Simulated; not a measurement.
# Pd3PtSe8: a closer look at a trial structure

Aim: for this structure of Pd3PtSe8, see whether it has a gap, which orbitals make up the states near it and how charge is shared, tighten the relaxation and test it by its phonons.

Computed with an electronic-structure code (DFT PBE, scalar-relativistic, plane waves, PAW, unless a step's input says otherwise).

1 further run of the same task is left out (set aside as unsound or not needed).

## (1) The system as given

It takes space group P-3m1 (No. 164, trigonal). The conventional cell has a = 3.798 Å, b = 3.798 Å, c = 20.094 Å, α = 90.00°, β = 90.00°, γ = 120.00°. Pd (site symmetry 3m) has 6 Se at 2.54 to 2.55 Å as nearest neighbours. Pd (site symmetry -3m) is surrounded by 6 Se at 2.55 Å. Around Pt (site symmetry -3m) lie 6 Se at 2.54 Å. Around Se (site symmetry 3m) lie 3 Pt at 2.54 Å. Se (site symmetry 3m) is surrounded by 3 Pd at 2.54 Å. Around Se (site symmetry 3m) lie 3 Pd at 2.55 Å.

Structure file:

```
Pd Pt Se
1.0
     3.79823    0.00000    0.00000
    -1.89912    3.28936    0.00000
     0.00000    0.00000   20.09398
Pd Pt Se
3 1 8
Direct
  0.00000 0.00000 0.74586
  0.00000 0.00000 0.25414
  0.00000 0.00000 0.50000
  0.00000 0.00000 0.00000
  0.66667 0.33333 0.93590
  0.66667 0.33333 0.19040
  0.66667 0.33333 0.43563
  0.66667 0.33333 0.68146
  0.33333 0.66667 0.80960
  0.33333 0.66667 0.06410
  0.33333 0.66667 0.31854
  0.33333 0.66667 0.56437
```

It is the end of an earlier relaxation with the same method, from a generated guess; it needn't be the stable form of this composition. At a tolerance of 0.05 Å it has space group P-3m1 (No. 164); it has 20.92 Å³/atom, an uncorrected energy of -0.30 eV/atom over the elements.

## (2) Electronic structure at the relaxed geometry

Contents of input.yaml:

```yaml
crystal:
  lattice:
    - [3.7982310895, 0.0, 0.0]
    - [-1.8991155448, 3.2893646129, 0.0]
    - [0.0, 0.0, 20.0939756241]
  atoms:
    - { symbol: Pd, position: [0.0, 0.0, 0.7458611771] }
    - { symbol: Pd, position: [0.0, 0.0, 0.2541388229] }
    - { symbol: Pd, position: [0.0, 0.0, 0.5] }
    - { symbol: Pt, position: [0.0, 0.0, 0.0] }
    - { symbol: Se, position: [0.6666666667, 0.3333333333, 0.9358970006] }
    - { symbol: Se, position: [0.6666666667, 0.3333333333, 0.1903974818] }
    - { symbol: Se, position: [0.6666666667, 0.3333333333, 0.4356306909] }
    - { symbol: Se, position: [0.6666666667, 0.3333333333, 0.6814599378] }
    - { symbol: Se, position: [0.3333333333, 0.6666666667, 0.8096025182] }
    - { symbol: Se, position: [0.3333333333, 0.6666666667, 0.0641029994] }
    - { symbol: Se, position: [0.3333333333, 0.6666666667, 0.3185400622] }
    - { symbol: Se, position: [0.3333333333, 0.6666666667, 0.5643693091] }
basis:
  ecutwfc: 420
kpoints:
  mp_grid: { grid: [12, 12, 2] }
  band_path:
    path:
      - [[0.0, 0.0, 0.0], [0.5, 0.0, 0.0], [0.33333333, 0.33333333, 0.0], [0.0, 0.0, 0.0], [0.0, 0.0, 0.5], [0.5, 0.0, 0.5], [0.33333333, 0.33333333, 0.5], [0.0, 0.0, 0.5]]
      - [[0.5, 0.0, 0.5], [0.5, 0.0, 0.0]]
      - [[0.33333333, 0.33333333, 0.5], [0.33333333, 0.33333333, 0.0]]
    npoints: 10
hamiltonian:
  xc: pbe
scf:
  occupations: { method: gaussian, width: 0.1 }
  n_extra_bands: 30
output:
  forces: true
  stress: true
  eigenvalues: true
  populations: true
  dos: { projected: true, de: 0.02, nscf_kmesh: { grid: [15, 15, 3] } }
  bader: false
  write_density: true
  write_potential: true
  elf: true
  volumetric_format: npy
```

Run with:

```console
$ dft run input.yaml --threads 4 --pin off --max-ram 8192MiB --backend cpu --events-out ev --progress --plain --runs-dir out
```

What it wrote:

```text
Warning: RAYON_NUM_THREADS=4 ignored (pool sized by the plan → 4); use --threads N
scf.n_extra_bands = 30 over 100 filled bands (N_el = 200.0): the run solves 130 bands
Engine: dft, x86_64-unknown-linux-gnu
Pseudopotentials: kind: paw
Pseudopotential: Pd, paw, valence charge 18, recommended cutoff 420 eV (normal), Pd.paw
Pseudopotential: Pt, paw, valence charge 18, recommended cutoff 420 eV (normal), Pt.paw
Pseudopotential: Se, paw, valence charge 16, recommended cutoff 420 eV (normal), Se.paw
Functional definition: PBE
  parameter kappa = 0.804
  parameter beta = 0.06672455060314922
  exchange = pbe_x(kappa = kappa, mu = beta*pi^2/3)
  correlation = pbe_c(beta = beta)
Crystal: 12 atoms, lattice volume = 251.049 Å³
Basis set: ecut = 420 eV, 4939 PW (Γ), exchange–correlation on 54×54×270 points (8 copies of the dense FFT grid, shifted against one another)
Bands: 130, of which v1, the nominal top of the filled ones, is band 100 counted from 1 (99 counted from 0)
Symmetry: 12 space group operations
Space group: P-3m1 (ITA 164), of the structure as read, at distance tolerance 6.3e-5 Å
k-points: 38 of 288
Non-local potential: Pd, projectors of the file, l = 0: 2, l = 1: 2, l = 2: 2, l = 3: 1
Non-local potential: Pt, projectors of the file, l = 0: 3, l = 1: 2, l = 2: 2, l = 3: 1
Non-local potential: Se, projectors of the file, l = 0: 2, l = 1: 2, l = 2: 3, l = 3: 1
PAW form: soft (Blöchl's): semilocal exchange-correlation on the pseudo side does not see the compensation charge
PAW one-centre angular grid: Pd, 590 points (default); XC on 64 Gauss nodes
PAW one-centre angular grid: Pt, 590 points (default); XC on 64 Gauss nodes
PAW one-centre angular grid: Se, 590 points (default); XC on 64 Gauss nodes
Initial density: superposition of atomic densities (neutral atoms: chi_scale 0, normalization atom), corrected by the library's trained network
Initial wavefunctions: pseudopotential atomic-orbital guess
Functional: x = pbe(κ = 0.804, μ = 0.2195149727645171), c = pbe(β = 0.06672455060314922)
SCF iter   1: F=—  HF=-77197.863622 eV  |F-HF|=—  |Δ(HF+E_count)|=         —  Δρ=2.76e-3  dr2=3.45e-2  ethr=1.77e-3  ⟨swp⟩=5.1  Hψ=17380  notcnv=0  defer=257
preconditioner: auto → LDOS  [metal: Δε(μ)=0.021 eV  Ē_g=11.408 eV  σ=0.100 eV  W_gap=0.12  n_scr=82 (ndim 8)  ℏωp=22.0 eV  f_vac=0.037  D(μ)=4.80/eV (n_scr^D=10)  β→1.0]
SCF iter   2: F=—  HF=-77197.866906 eV  |F-HF|=—  |Δ(HF+E_count)|=   3.28e-3  Δρ=1.25e-3  dr2=8.37e-3  ethr=1.72e-5  ⟨swp⟩=2.0  Hψ=7345  notcnv=0  defer=498
SCF iter   3: F=—  HF=-77197.866133 eV  |F-HF|=—  |Δ(HF+E_count)|=   7.73e-4  Δρ=2.86e-4  dr2=4.02e-4  ethr=4.19e-6  ⟨swp⟩=2.0  Hψ=5436  notcnv=0  defer=498
SCF iter   4: F=—  HF=-77197.866107 eV  |F-HF|=—  |Δ(HF+E_count)|=   2.63e-5  Δρ=7.83e-5  dr2=2.14e-5  ethr=2.01e-7  ⟨swp⟩=2.0  Hψ=5652  notcnv=0  defer=498
SCF iter   5: F=—  HF=-77197.866247 eV  |F-HF|=—  |Δ(HF+E_count)|=   1.40e-4  Δρ=1.51e-5  dr2=9.36e-7  ethr=1.07e-8  ⟨swp⟩=2.0  Hψ=5691  notcnv=0  defer=498
SCF iter   6: F=-77197.866247 eV  HF=-77197.866247 eV  |F-HF|=5.41e-9  |Δ(HF+E_count)|=   3.48e-7  Δρ=3.98e-6  dr2=4.90e-8  ethr=5.00e-11  ⟨swp⟩=14.1  Hψ=36664  notcnv=0
SCF 1 converged in 6 iterations: F = -77197.866247 eV  dr2 = 4.90e-8
NSCF: frozen V_eff on 93 k-points
NSCF: frozen V_eff on 73 k-points
SCF converged after 6 iterations
Free energy (F): -77197.866247 eV
Harris-Foulkes:  -77197.866247 eV  (|F-HF|=5.41e-9)
Internal energy: -77197.842156 eV  (E = F + TS)
E sigma→0 (E₀):  -77197.854202 eV
Entropy (-TS):   -0.024091 eV (-2.008 meV/atom)
Fermi energy:    11.689002 eV
--- Per-component energies (eV) ---
  E_band       = -3931.342367
  E_kinetic    = 3113.030213
  E_local      = -28208.035760  (includes V_loc(G=0)·N_el)
  E_nonlocal   = -3908.842789
  E_hartree    = 13162.725849
  E_xc         = -1598.018300
  E_vxc        = -1718.910383  (∫ρ·V_xc dr)
  E_paw        = -35999.136830  (= ΣΔE_a)
  E_vpaw       = 465.958835  (= ΣTr[D̂ρ^β])
  E_aug_tail   = -0.003984  (compensation charges beyond the density's cutoff)
  E_ewald      = -23759.560554
  E_smearing   = -0.024091  (= −TS)
  E_closure    = 0.000000  (closes the sum)
  Σ components = -77197.866247   (vs F -77197.866247, Δ=0.00e0)
--- Forces (eV/Å), atoms counted from 1 ---
  atom   1  Pd     0.00000000    -0.00000000    -0.00136143
  atom   2  Pd    -0.00000000     0.00000000     0.00136143
  atom   3  Pd    -0.00000000     0.00000000     0.00000000
  atom   4  Pt     0.00000000     0.00000000     0.00000000
  atom   5  Se     0.00000000    -0.00000000     0.00024065
  atom   6  Se     0.00000000    -0.00000000    -0.00164144
  atom   7  Se     0.00000000    -0.00000000    -0.00086435
  atom   8  Se     0.00000000    -0.00000000    -0.00092306
  atom   9  Se    -0.00000000     0.00000000     0.00164144
  atom  10  Se    -0.00000000     0.00000000    -0.00024065
  atom  11  Se    -0.00000000     0.00000000     0.00092306
  atom  12  Se    -0.00000000     0.00000000     0.00086435
  max |Σ_I F_I| component: 4.63e-18 eV/Å
--- Stress (GPa, compression-positive) ---
        0.001129      -0.000000      -0.000000
       -0.000000       0.001129       0.000000
       -0.000000       0.000000       0.015991
  P = ⅓ Tr σ = 0.0061 GPa (0.061 kbar)
--- Band table (eV; the first three rows and the last of 38) ---
  k-point 0: bands = ["-87.4192", "-73.6477", "-73.6477", "-73.5930", "-41.6629", "-41.6629", "-41.5635", "-39.3886", "-39.3886", "-39.3886", "-39.3886", "-39.3350", "-39.3350", "-39.2993", "-39.2993", "-39.2497", "-36.6458", "-36.6458", "-36.6442", "-36.6442", "-36.6396", "-36.6396", "-36.6370", "-36.6370", "-36.6353", "-36.6350", "-36.4997", "-36.4997", "-36.4928", "-36.4928", "-36.4928", "-36.4928", "-36.4752", "-36.4748", "-36.4713", "-36.4713", "-36.4700", "-36.4700", "-36.4693", "-36.4693", "-36.4676", "-36.4676", "-36.4510", "-36.4510", "-36.4493", "-36.4493", "-36.4020", "-36.4020", "-36.4001", "-36.4001", "-36.4001", "-36.4001", "-36.3913", "-36.3913", "-36.3913", "-36.3913", "-3.2373", "-2.9337", "-2.7515", "-2.2787", "-1.8189", "-1.1695", "-1.0290", "-0.5473", "5.4202", "5.8455", "5.8455", "6.0934", "6.3122", "6.3844", "6.3844", "6.3987", "6.3987", "6.4565", "6.4565", "7.2124", "8.1504", "8.1504", "8.3028", "8.3028", "8.3042", "8.3042", "8.3480", "8.3480", "9.2589", "9.4704", "9.5024", "9.5640", "10.3924", "10.5138", "10.5138", "10.7158", "10.7158", "10.8805", "10.8805", "11.1549", "11.1549", "11.4031", "11.4237", "12.5992", "12.7408", "12.7408", "13.1389", "13.1389", "13.3370", "13.3370", "13.7375", "13.7375", "15.7189", "16.1685", "16.2700", "16.3635", "17.0992", "17.3745", "17.6734", "18.4846", "18.7865", "18.7865", "19.1059", "19.1059", "19.2837", "19.2837", "19.5339", "19.5339", "21.2628", "21.2628", "21.2976", "21.7115", "21.9938", "21.9938"]
  k-point 1: bands = ["-87.4192", "-73.6477", "-73.6477", "-73.5930", "-41.6629", "-41.6629", "-41.5635", "-39.3887", "-39.3887", "-39.3886", "-39.3886", "-39.3350", "-39.3350", "-39.2993", "-39.2993", "-39.2497", "-36.6458", "-36.6458", "-36.6442", "-36.6442", "-36.6396", "-36.6396", "-36.6370", "-36.6370", "-36.6353", "-36.6350", "-36.4997", "-36.4997", "-36.4928", "-36.4928", "-36.4928", "-36.4928", "-36.4752", "-36.4748", "-36.4713", "-36.4713", "-36.4700", "-36.4700", "-36.4693", "-36.4693", "-36.4676", "-36.4676", "-36.4510", "-36.4510", "-36.4493", "-36.4493", "-36.4020", "-36.4020", "-36.4001", "-36.4001", "-36.4001", "-36.4001", "-36.3913", "-36.3913", "-36.3913", "-36.3913", "-3.2317", "-2.9775", "-2.6488", "-2.4068", "-1.5424", "-1.5329", "-0.8115", "-0.6147", "5.5254", "5.7706", "5.8455", "5.8455", "6.3837", "6.3837", "6.3996", "6.3996", "6.4563", "6.4563", "6.7302", "6.9856", "8.1504", "8.1504", "8.3020", "8.3020", "8.3050", "8.3050", "8.3480", "8.3480", "9.3664", "9.3945", "9.5105", "9.5654", "10.5324", "10.5324", "10.6092", "10.6594", "10.6594", "10.7548", "10.9531", "10.9531", "11.1172", "11.1172", "12.1115", "12.3130", "12.7952", "12.7952", "13.0136", "13.0136", "13.4425", "13.4425", "13.7056", "13.7056", "15.8078", "15.9179", "16.4371", "16.6769", "16.9263", "16.9854", "18.0485", "18.3546", "18.8074", "18.8074", "19.0456", "19.0456", "19.3502", "19.3502", "19.5066", "19.5066", "21.3488", "21.3488", "21.6089", "21.6273", "21.6273", "21.7558"]
  k-point 2: bands = ["-87.4191", "-73.6477", "-73.6477", "-73.5930", "-41.6634", "-41.6630", "-41.5635", "-39.3890", "-39.3890", "-39.3888", "-39.3888", "-39.3354", "-39.3351", "-39.2993", "-39.2993", "-39.2497", "-36.6458", "-36.6458", "-36.6444", "-36.6443", "-36.6395", "-36.6395", "-36.6372", "-36.6371", "-36.6352", "-36.6350", "-36.4997", "-36.4997", "-36.4929", "-36.4929", "-36.4928", "-36.4928", "-36.4752", "-36.4749", "-36.4712", "-36.4711", "-36.4701", "-36.4700", "-36.4693", "-36.4693", "-36.4678", "-36.4676", "-36.4510", "-36.4509", "-36.4495", "-36.4494", "-36.4020", "-36.4020", "-36.4001", "-36.4001", "-36.4001", "-36.4001", "-36.3913", "-36.3913", "-36.3912", "-36.3912", "-3.1682", "-2.8712", "-2.6925", "-2.2228", "-1.7998", "-1.1719", "-1.0269", "-0.5716", "5.5017", "5.7868", "5.8897", "6.0147", "6.2387", "6.3766", "6.4169", "6.4367", "6.4964", "6.5345", "6.6194", "7.2356", "8.0373", "8.0875", "8.2150", "8.2297", "8.2529", "8.2642", "8.2780", "8.3106", "9.3184", "9.4584", "9.4980", "9.5208", "9.7403", "10.2209", "10.4270", "10.5283", "10.6198", "10.7491", "10.9271", "11.0974", "11.1708", "11.7260", "11.7758", "12.1032", "12.6422", "12.6993", "12.9333", "13.0023", "13.0953", "13.3166", "13.4049", "13.6371", "16.1795", "16.5748", "16.6338", "16.7623", "17.4081", "17.5003", "17.8306", "18.2356", "18.8534", "18.9952", "19.1433", "19.2013", "19.2243", "19.4691", "19.6773", "19.8742", "20.3089", "20.9038", "21.0259", "21.3690", "21.9340", "22.1613"]
  k-point 37: bands = ["-87.4190", "-73.6474", "-73.6474", "-73.5927", "-41.6682", "-41.6682", "-41.5629", "-39.3928", "-39.3928", "-39.3928", "-39.3928", "-39.3391", "-39.3391", "-39.2993", "-39.2993", "-39.2497", "-36.6457", "-36.6452", "-36.6452", "-36.6441", "-36.6398", "-36.6382", "-36.6382", "-36.6373", "-36.6348", "-36.6348", "-36.4996", "-36.4996", "-36.4933", "-36.4932", "-36.4924", "-36.4924", "-36.4750", "-36.4750", "-36.4711", "-36.4698", "-36.4698", "-36.4696", "-36.4694", "-36.4690", "-36.4690", "-36.4683", "-36.4507", "-36.4504", "-36.4504", "-36.4493", "-36.4019", "-36.4019", "-36.4005", "-36.4005", "-36.3998", "-36.3998", "-36.3914", "-36.3914", "-36.3911", "-36.3911", "-1.5921", "-1.5921", "-1.3072", "-1.3072", "-1.2793", "-1.2793", "-1.2290", "-1.2290", "5.5477", "5.9714", "5.9714", "6.2016", "6.2016", "6.3010", "6.4058", "6.4058", "6.5272", "6.5272", "6.6691", "6.9923", "7.5516", "7.5516", "7.7243", "7.7243", "7.7915", "7.7915", "7.8572", "7.8572", "8.2847", "8.3465", "8.4588", "8.5307", "8.5857", "8.6150", "9.4254", "9.4342", "9.4342", "9.5080", "9.5080", "9.6951", "9.9395", "9.9395", "9.9807", "9.9807", "11.7808", "11.7808", "12.0208", "12.0208", "13.3240", "13.3240", "13.3858", "13.3858", "16.5472", "17.2303", "18.5441", "19.0823", "19.5968", "19.5968", "19.6047", "19.6447", "19.7235", "19.7745", "19.9132", "19.9132", "20.4864", "20.4864", "20.5674", "20.5674", "21.8576", "21.9661", "21.9981", "21.9981", "22.1769", "22.1769"]
--- Löwdin populations: 12 sites ---
  site symbol       q [e]
     0     Pd     16.9750
     1     Pd     16.9750
     2     Pd     16.9866
     3     Pt     17.4975
     4     Se     16.1371
     5     Se     16.4105
     6     Se     16.3812
     7     Se     16.3710
     8     Se     16.4105
     9     Se     16.1371
    10     Se     16.3710
    11     Se     16.3812
  spilling = 0.004831 (of n_electrons = 200.000000)
```

Run time: 2.5 min. Hardware: 4 threads of Intel Xeon at 2.50GHz (Skylake/Cascade Lake), shared host; peak memory 2.2 GiB.

Per atom:

| atom | Löwdin electrons |
| --- | --- |
| Pd1 | 16.98 |
| Pd2 | 16.98 |
| Pd3 | 16.99 |
| Pt4 | 17.50 |
| Se5 | 16.14 |
| Se6 | 16.41 |
| Se7 | 16.38 |
| Se8 | 16.37 |
| Se9 | 16.41 |
| Se10 | 16.14 |
| Se11 | 16.37 |
| Se12 | 16.38 |

The Löwdin counts miss 0.97 of the 200 electrons, which the atomic orbitals do not span, so they are no charges.

bands.tsv at the labelled points (eV, zero at the Fermi level; the bands nearest the Fermi level):

```
point  band 97  band 98  band 99  band 100  band 101  band 102  band 103  band 104
    Γ    -0.53    -0.29    -0.27      0.91      1.05      1.05      1.45      1.45
    M    -2.10    -1.78    -1.69     -0.80      0.46      0.65      1.08      1.18
    K    -1.99    -1.88    -1.53     -1.53     -0.17     -0.17      0.87      0.87
    Γ    -0.53    -0.29    -0.27      0.91      1.05      1.05      1.45      1.45
    A    -0.57    -0.57     0.42      0.62      1.11      1.11      1.32      1.32
    L    -2.21    -2.16    -1.22     -1.01      0.62      0.75      0.79      1.03
    H    -1.75    -1.75    -1.71     -1.71      0.09      0.09      0.33      0.33
    A    -0.57    -0.57     0.42      0.62      1.11      1.11      1.32      1.32
    L    -2.21    -2.16    -1.22     -1.01      0.62      0.75      0.79      1.03
    M    -2.10    -1.78    -1.69     -0.80      0.46      0.65      1.08      1.18
    H    -1.75    -1.75    -1.71     -1.71      0.09      0.09      0.33      0.33
    K    -1.99    -1.88    -1.53     -1.53     -0.17     -0.17      0.87      0.87
```

States per cell in windows of 1 eV, from dos.tsv and pdos.tsv (zero at the Fermi level):

| from | to | total | Pd 4d | Pt 5d | Se 4p |
| --- | --- | --- | --- | --- | --- |
| -6 | -5 | 14.37 | 4.41 | 1.93 | 7.63 |
| -5 | -4 | 12.10 | 5.02 | 1.41 | 5.11 |
| -4 | -3 | 14.19 | 7.78 | 2.25 | 3.68 |
| -3 | -2 | 14.69 | 6.46 | 1.61 | 6.08 |
| -2 | -1 | 10.23 | 1.95 | 0.75 | 7.12 |
| -1 | 0 | 4.16 | 0.51 | 0.15 | 3.30 |
| 0 | 1 | 6.63 | 1.49 | 0.32 | 4.43 |
| 1 | 2 | 9.36 | 1.37 | 0.82 | 6.83 |
| 2 | 3 | 0.13 | 0.01 | 0.02 | 0.10 |
| 3 | 4 | 0.00 | 0.00 | 0.00 | 0.00 |
| 4 | 5 | 1.82 | 0.00 | 0.02 | 0.41 |
| 5 | 6 | 5.57 | 0.03 | 0.01 | 0.32 |

Below -6 eV lie 130 or so more states.

Density in a lattice plane of the grid's cell (edges 3.80 and 20.09 Å, at 0.000 of the third edge), which holds Pd and Pt.

Values in e/Å³, 12 rows by 6 columns:
```
 0.08  0.09  0.18  0.28  0.18  0.09
 0.06  0.08  0.17  0.25  0.17  0.08
13.67  4.88  0.28  0.16  0.28  4.88
 0.09  0.10  0.20  0.31  0.21  0.10
 0.07  0.09  0.19  0.29  0.19  0.09
13.73  4.97  0.28  0.15  0.28  4.97
 0.07  0.09  0.19  0.29  0.19  0.09
 0.09  0.10  0.21  0.31  0.20  0.10
13.67  4.88  0.28  0.16  0.28  4.88
 0.06  0.08  0.17  0.25  0.17  0.08
 0.08  0.09  0.18  0.28  0.18  0.09
11.97  4.75  0.35  0.16  0.35  4.75
```
Columns run along the first of these edges and rows up along the second, over one cell in 6 and 12 even steps from the bottom left corner. Atoms in the plane (fractional): Pd at (0.00, 0.75), Pd at (0.00, 0.25), Pd at (0.00, 0.50), Pt at (0.00, 0.00).

ELF in the same plane.

Ten even steps from ' ' (0.03) to '@' (0.66):
```
**--##%%##--
    ==##==  
    --++--  
==::##@@##::
--##::::::##
**--**%%**--
  ..++##++..
    ==**==  
++::##@@##::
--##::::::##
++::##@@##::
    ==**==  
  ..++##++..
**--**%%**--
--##::::::##
==::##@@##::
    --++--  
    ==##==  
**--##%%##--
@@@@--..--@@
```
Columns run along the first of these edges and rows up along the second, over one cell in 6 and 20 even steps from the bottom left corner. Atoms in the plane (fractional): Pd at (0.00, 0.75), Pd at (0.00, 0.25), Pd at (0.00, 0.50), Pt at (0.00, 0.00).

Both are smooth fields of the valence electrons: close to the nuclei they are not physical.

The highest ELF values outside the cores: 0.87 beside Se, off the lines to its neighbours, 0.9 Å from Se; 0.83 in the shell around Se, 0.8 Å from Se; 0.81 on the Se–Pd line, 0.8 Å from Se.

[end of part 1 of 3]
